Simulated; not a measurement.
# MnH2O3: one candidate of a structure search, part 4 of 4

Aim: relax a trial structure of MnH2O3 and see where it ends.

DFT PBE, scalar-relativistic, plane waves, PAW. The steps go on from the part before.

### 5 Changed: mp_grid.grid [18, 18, 18], dispersion d3bj

The input, input.yaml:

```yaml
crystal:
  lattice:
    - [2.4309135901, 1.4034886156, 2.5770483512]
    - [-2.4309135901, 1.4034886156, 2.5770483512]
    - [0.0, -2.8069772313, 2.5770483512]
  atoms:
    - { symbol: Mn, position: [0.5, 0.5, 0.5], spin: 2.64 }
    - { symbol: H, position: [0.265587399, 0.265587399, 0.265587399] }
    - { symbol: H, position: [0.734412601, 0.734412601, 0.734412601] }
    - { symbol: O, position: [0.5, 0.0, 0.5] }
    - { symbol: O, position: [0.0, 0.5, 0.5] }
    - { symbol: O, position: [0.5, 0.5, 0.0] }
basis:
  ecutwfc: 420
kpoints:
  mp_grid: { grid: [18, 18, 18] }
hamiltonian:
  xc: pbe
  dispersion: d3bj
scf:
  occupations: { method: gaussian, width: 0.1 }
output:
  forces: true
  eigenvalues: true
  stress: true
magnetization:
  spin_polarized: true
```

On the command line:

```sh
dft run input.yaml --threads 1 --pin off --max-ram 2560MiB --backend cpu --events-out ev --progress --plain --runs-dir out
```

Log:

```text
Warning: RAYON_NUM_THREADS=1 ignored (pool sized by the plan → 1); use --threads N
Engine: dft, x86_64-unknown-linux-gnu
Pseudopotentials: kind: paw
Pseudopotential: Mn, paw, valence charge 15, recommended cutoff 420 eV (normal), Mn.paw
Pseudopotential: H, paw, valence charge 1, recommended cutoff 420 eV (normal), H.paw
Pseudopotential: O, paw, valence charge 6, recommended cutoff 420 eV (normal), O.paw
Functional definition: PBE
  parameter kappa = 0.804
  parameter beta = 0.06672455060314922
  exchange = pbe_x(kappa = kappa, mu = beta*pi^2/3)
  correlation = pbe_c(beta = beta)
Crystal: 6 atoms, lattice volume = 52.754 Å³
Basis set: ecut = 420 eV, 1017 PW (Γ), exchange–correlation on 54×54×54 points (8 copies of the dense FFT grid, shifted against one another)
Bands: 25, of which v1, the nominal top of the filled ones, is band 18 counted from 1 (17 counted from 0)
Symmetry: 12 space group operations
Space group: R-3m (ITA 166), of the structure as read, at distance tolerance 3.8e-5 Å
Magnetic group: BNS 166.97 (UNI 1327), of the structure as read, at distance tolerance 3.8e-5 Å
k-points: 580 of 5832
Non-local potential: Mn, projectors of the file, l = 0: 3, l = 1: 2, l = 2: 3, l = 3: 1
Non-local potential: H, projectors of the file, l = 0: 2, l = 1: 1
Non-local potential: O, projectors of the file, l = 0: 2, l = 1: 2, l = 2: 1
PAW form: soft (Blöchl's): semilocal exchange-correlation on the pseudo side does not see the compensation charge
PAW one-centre angular grid: Mn, 590 points (default); XC on 64 Gauss nodes
PAW one-centre angular grid: H, 110 points (default); XC on 64 Gauss nodes
PAW one-centre angular grid: O, 110 points (default); XC on 64 Gauss nodes
Initial density: superposition of atomic densities (chi_scale 0.1, normalization cell, long waves kept (reshape's long-wave potential 0.01 eV rms))
Starting moments: Σ|m| = 2.64 μB on 1 of 6 sites
Initial wavefunctions: pseudopotential atomic-orbital guess
Functional: x = pbe(κ = 0.804, μ = 0.2195149727645171), c = pbe(β = 0.06672455060314922)
SCF iter   1: F=—  HF=-5628.772813 eV  |F-HF|=—  |Δ(HF+E_count)|=         —  Δρ=1.22e-1 (↑1.22e-1 ↓3.10e-2)  dr2=1.12e1  dr2_m=1.35e0  M=3.259 μB ∫|m|=3.402 μB  β_m=0.30  ethr=3.10e-3  ⟨swp⟩=5.6  Hψ=125193  notcnv=0
Mixer restart at iter 1: flushing history
preconditioner: auto → Kerker (q_TF=auto, 2.548 Å⁻¹)  [metal: Δε(μ)=0.001 eV  Ē_g=12.453 eV  σ=0.100 eV  W_gap=0.00  n_scr=14 (ndim 8)  ℏωp=26.6 eV  f_vac=0.073  D(μ)=3.58/eV (n_scr^D=32)]
spin=Collinear: Kerker preconditioning applied to the charge; magnetization (m = ρ↑ − ρ↓) channel mixes plain (no charge-response kernel on spin).
SCF iter   2: F=—  HF=-5629.116043 eV  |F-HF|=—  |Δ(HF+E_count)|=   3.43e-1  Δρ=5.16e-2 (↑5.16e-2 ↓2.08e-2)  dr2=2.40e0  dr2_m=3.42e-1  M=3.133 μB ∫|m|=3.278 μB  β_m=0.38  ethr=3.10e-3  ⟨swp⟩=3.0  Hψ=68626  notcnv=0  defer=2534
SCF iter   3: F=—  HF=-5628.869501 eV  |F-HF|=—  |Δ(HF+E_count)|=   2.47e-1  Δρ=2.41e-2 (↑2.41e-2 ↓1.42e-2)  dr2=8.92e-1  dr2_m=6.86e-2  M=3.144 μB ∫|m|=3.282 μB  β_m=0.54  ethr=3.10e-3  ⟨swp⟩=2.1  Hψ=44862  notcnv=0  defer=2499
SCF iter   4: F=—  HF=-5628.660518 eV  |F-HF|=—  |Δ(HF+E_count)|=   2.09e-1  Δρ=1.37e-2 (↑1.37e-2 ↓6.51e-3)  dr2=1.58e-1  dr2_m=2.03e-2  M=3.179 μB ∫|m|=3.308 μB  β_m=0.77  ethr=2.55e-3  ⟨swp⟩=2.8  Hψ=49910  notcnv=0  defer=2298
SCF iter   5: F=—  HF=-5628.688222 eV  |F-HF|=—  |Δ(HF+E_count)|=         —  Δρ=6.83e-3 (↑6.83e-3 ↓3.69e-3)  dr2=4.92e-2  dr2_m=3.27e-3  M=3.258 μB ∫|m|=3.367 μB  β_m=0.77  ethr=4.53e-4  ⟨swp⟩=3.0  Hψ=57894  notcnv=0  defer=2252
Mixer restart at iter 5: flushing history
SCF iter   6: F=—  HF=-5628.698765 eV  |F-HF|=—  |Δ(HF+E_count)|=   1.05e-2  Δρ=5.08e-3 (↑5.08e-3 ↓3.53e-3)  dr2=2.12e-2  dr2_m=3.32e-3  M=3.315 μB ∫|m|=3.422 μB  β_m=0.67  ethr=1.41e-4  ⟨swp⟩=2.0  Hψ=55265  notcnv=0  defer=2231
SCF iter   7: F=—  HF=-5628.700392 eV  |F-HF|=—  |Δ(HF+E_count)|=   1.63e-3  Δρ=1.53e-3 (↑1.48e-3 ↓1.53e-3)  dr2=5.59e-3  dr2_m=4.32e-4  M=3.296 μB ∫|m|=3.403 μB  β_m=0.84  ethr=6.07e-5  ⟨swp⟩=2.1  Hψ=54110  notcnv=0  defer=2221
SCF iter   8: F=—  HF=-5628.707001 eV  |F-HF|=—  |Δ(HF+E_count)|=   6.61e-3  Δρ=6.67e-4 (↑6.67e-4 ↓6.08e-4)  dr2=1.85e-3  dr2_m=3.95e-6  M=3.307 μB ∫|m|=3.412 μB  β_m=0.92  ethr=1.60e-5  ⟨swp⟩=2.1  Hψ=45821  notcnv=0  defer=2224
SCF iter   9: F=—  HF=-5628.708290 eV  |F-HF|=—  |Δ(HF+E_count)|=   1.29e-3  Δρ=9.53e-4 (↑9.53e-4 ↓7.35e-4)  dr2=9.35e-4  dr2_m=7.03e-5  M=3.295 μB ∫|m|=3.401 μB  β_m=0.96  ethr=5.29e-6  ⟨swp⟩=2.3  Hψ=48473  notcnv=0  defer=2224
SCF iter  10: F=—  HF=-5628.708483 eV  |F-HF|=—  |Δ(HF+E_count)|=   1.93e-4  Δρ=3.36e-4 (↑3.36e-4 ↓2.94e-4)  dr2=1.54e-4  dr2_m=7.42e-6  M=3.297 μB ∫|m|=3.403 μB  β_m=0.98  ethr=2.67e-6  ⟨swp⟩=1.7  Hψ=36430  notcnv=0  defer=2224
SCF iter  11: F=—  HF=-5628.708542 eV  |F-HF|=—  |Δ(HF+E_count)|=   5.95e-5  Δρ=7.75e-5 (↑7.75e-5 ↓7.68e-5)  dr2=1.05e-5  dr2_m=1.14e-7  M=3.298 μB ∫|m|=3.405 μB  β_m=0.88  ethr=4.40e-7  ⟨swp⟩=2.4  Hψ=46098  notcnv=0  defer=2224
SCF iter  12: F=—  HF=-5628.708619 eV  |F-HF|=—  |Δ(HF+E_count)|=   7.67e-5  Δρ=3.40e-5 (↑3.07e-5 ↓3.40e-5)  dr2=2.08e-6  dr2_m=1.59e-8  M=3.298 μB ∫|m|=3.404 μB  β_m=0.94  ethr=2.99e-8  ⟨swp⟩=2.4  Hψ=42274  notcnv=0  defer=2224
SCF iter  13: F=—  HF=-5628.708621 eV  |F-HF|=—  |Δ(HF+E_count)|=   1.50e-6  Δρ=3.99e-6 (↑3.90e-6 ↓3.99e-6)  dr2=4.30e-8  dr2_m=2.39e-10  M=3.298 μB ∫|m|=3.404 μB  β_m=0.97  ethr=5.94e-9  ⟨swp⟩=2.2  Hψ=41884  notcnv=0  defer=2225
SCF iter  14: F=—  HF=-5628.708621 eV  |F-HF|=—  |Δ(HF+E_count)|=   1.40e-7  Δρ=7.36e-6 (↑7.04e-6 ↓7.36e-6)  dr2=1.01e-7  dr2_m=2.08e-9  M=3.298 μB ∫|m|=3.404 μB  β_m=0.98  ethr=1.23e-10  ⟨swp⟩=2.0  Hψ=44256  notcnv=0  defer=2226
SCF iter  15: F=-5628.708621 eV  HF=-5628.708621 eV  |F-HF|=1.50e-10  |Δ(HF+E_count)|=   4.83e-9  Δρ=5.23e-7 (↑5.23e-7 ↓2.71e-7)  dr2=2.62e-10  dr2_m=9.94e-12  M=3.298 μB ∫|m|=3.404 μB  ethr=1.23e-10  ⟨swp⟩=7.7  Hψ=116280  notcnv=0
SCF 1 converged in 15 iterations: F = -5628.708621 eV  dr2 = 2.62e-10
SCF converged after 15 iterations
Magnetization: 3.2981 μB (19.1491 up, 15.8509 down)
Absolute magnetization: 3.4173 μB (∫|ρ↑−ρ↓|, with the PAW one-centre terms)
Spin contamination: 0.0381 ħ² per cell (⟨S²⟩ above its minimum at these occupations)
Per-site moments (μB) at R_I (Å): [(2.374834689224873, 0.7475646010480974), (0.002045113305228139, 0.6179379662113874), (0.002045113305228016, 0.6179379662113874), (0.1165494842925543, 0.6179379662113874), (0.11654948429255474, 0.6179379662113874), (0.1165494842925541, 0.6179379662113874)]
Free energy (F): -5628.708621 eV
Harris-Foulkes:  -5628.708621 eV  (|F-HF|=1.50e-10)
Internal energy: -5628.702702 eV  (E = F + TS)
E sigma→0 (E₀):  -5628.705661 eV
Entropy (-TS):   -0.005919 eV (-0.987 meV/atom)
Fermi energy:    5.333460 eV
--- Per-component energies (eV) ---
  E_band       = -447.401329
  E_kinetic    = 845.480425
  E_local      = -4133.451284  (includes V_loc(G=0)·N_el)
  E_nonlocal   = 385.597358
  E_hartree    = 1649.733517
  E_xc         = -349.616314
  E_vxc        = -446.887730  (∫ρ·V_xc dr)
  E_paw        = -1770.134381  (= ΣΔE_a)
  E_vpaw       = -397.613600  (= ΣTr[D̂ρ^β])
  E_aug_tail   = 0.005875  (compensation charges beyond the density's cutoff)
  E_ewald      = -2255.761139
  E_disp       = -0.556759  (pairwise vdW)
  E_smearing   = -0.005919  (= −TS)
  E_closure    = -0.000000  (closes the sum)
  Σ components = -5628.708621   (vs F -5628.708621, Δ=0.00e0)
--- Forces (eV/Å), atoms counted from 1 ---
  atom   1  Mn     0.00000000     0.00000000     0.00000000
  atom   2  H      0.00000000     0.00000000    -0.06693027
  atom   3  H      0.00000000    -0.00000000     0.06693027
  atom   4  O     -0.00000000     0.00000000     0.00000000
  atom   5  O      0.00000000     0.00000000     0.00000000
  atom   6  O     -0.00000000     0.00000000    -0.00000000
  max |Σ_I F_I| component: 1.39e-17 eV/Å
--- Stress (GPa, compression-positive) ---
       -1.648950      -0.000000      -0.000000
       -0.000000      -1.648950      -0.000000
        0.000000      -0.000000      -1.351179
  P = ⅓ Tr σ = -1.5497 GPa (-15.497 kbar)
--- Band table (eV; the first three rows and the last of 1160) ---
  k-point 0 ↑: bands = ["-76.2950", "-45.2173", "-44.8913", "-44.8913", "-14.4702", "-12.0267", "-12.0267", "-3.6265", "1.1532", "1.1532", "2.0103", "2.6741", "2.8486", "2.8486", "2.8773", "2.8773", "4.5039", "4.5039", "4.7189", "4.7189", "4.8688", "7.9463", "13.4692", "15.2394", "17.0939"]
  k-point 1 ↑: bands = ["-76.2950", "-45.2174", "-44.8913", "-44.8912", "-14.4543", "-12.0387", "-12.0264", "-3.6015", "1.0948", "1.1579", "1.9424", "2.6174", "2.7256", "2.7918", "2.9569", "2.9818", "4.3060", "4.5124", "4.7187", "4.8705", "4.9880", "8.0418", "13.4876", "15.1850", "17.1327"]
  k-point 2 ↑: bands = ["-76.2950", "-45.2176", "-44.8916", "-44.8912", "-14.4075", "-12.0744", "-12.0254", "-3.5263", "0.9261", "1.1722", "1.7492", "2.4824", "2.5820", "2.7576", "3.0352", "3.0698", "4.1195", "4.5368", "4.7180", "4.8776", "5.3814", "8.3062", "13.5350", "15.0471", "17.2428"]
  k-point 579 ↓: bands = ["-73.1565", "-42.2419", "-41.8080", "-41.8080", "-13.2777", "-11.4974", "-11.4974", "-4.5018", "-0.5628", "-0.2431", "-0.2431", "1.0355", "1.0355", "4.9845", "4.9845", "5.8402", "7.3638", "7.8065", "7.8309", "7.8309", "10.5655", "10.5655", "14.8921", "15.0392", "18.2429"]
```

Run time: 67 s. Hardware: 1 thread of Intel Xeon 6975P-C (Granite Rapids), shared host; peak memory 1.2 GiB.

```tsv
run	ending	energy change	pressure (GPa)	gap (eV)	abs. moment (μB)	force (eV/Å)	cycles	time
step 4	converged	0	0.0	0.00	3.42	0.00	-	79 s
variant	converged	-92.8 meV/atom (dispersion and other settings together)	-1.5	0.00	3.42	0.07	15	67 s
```

Changing the k-point mesh and dispersion term moves the energy by -92.8 meV/atom, and the pressure goes from 0.0 to -1.5 GPa and the largest force goes from 0.00 to 0.07 eV/Å.

### 6 What came out

This closing draws on all 4 parts. Changes of volume or cell count from the first structure of part 1.

| quantity | value |
| --- | --- |
| symmetry at the end (tolerance 0.05 Å) | space group R-3m (No. 166) |
| conventional cell | a = 4.862 Å, b = 4.862 Å, c = 7.731 Å, α = 90.00°, β = 90.00°, γ = 120.00° |
| volume | 8.79 Å³/atom |
| energy over the elements (uncorrected; H, N, O, F and Cl as molecules) | -0.44 eV/atom |
| gap on the mesh | none (metal) |
| total moment | 3.30 μB/cell |

**Reading.** The space group R-3m (No. 166) is kept, and the volume per atom shrinks by 6.2 % from the first guess. It lies below the elements, which doesn't yet make it stable: competing phases were not computed in this session. No finished test with a distortion of lower symmetry is shown, so the end may be a saddle point. With one magnetic atom in the cell only ferromagnetic order fits, and no U was applied, so an antiferromagnetic state was not tested. Without a U such compounds often come out metallic though many are antiferromagnetic insulators. Other magnetic orders were not searched.
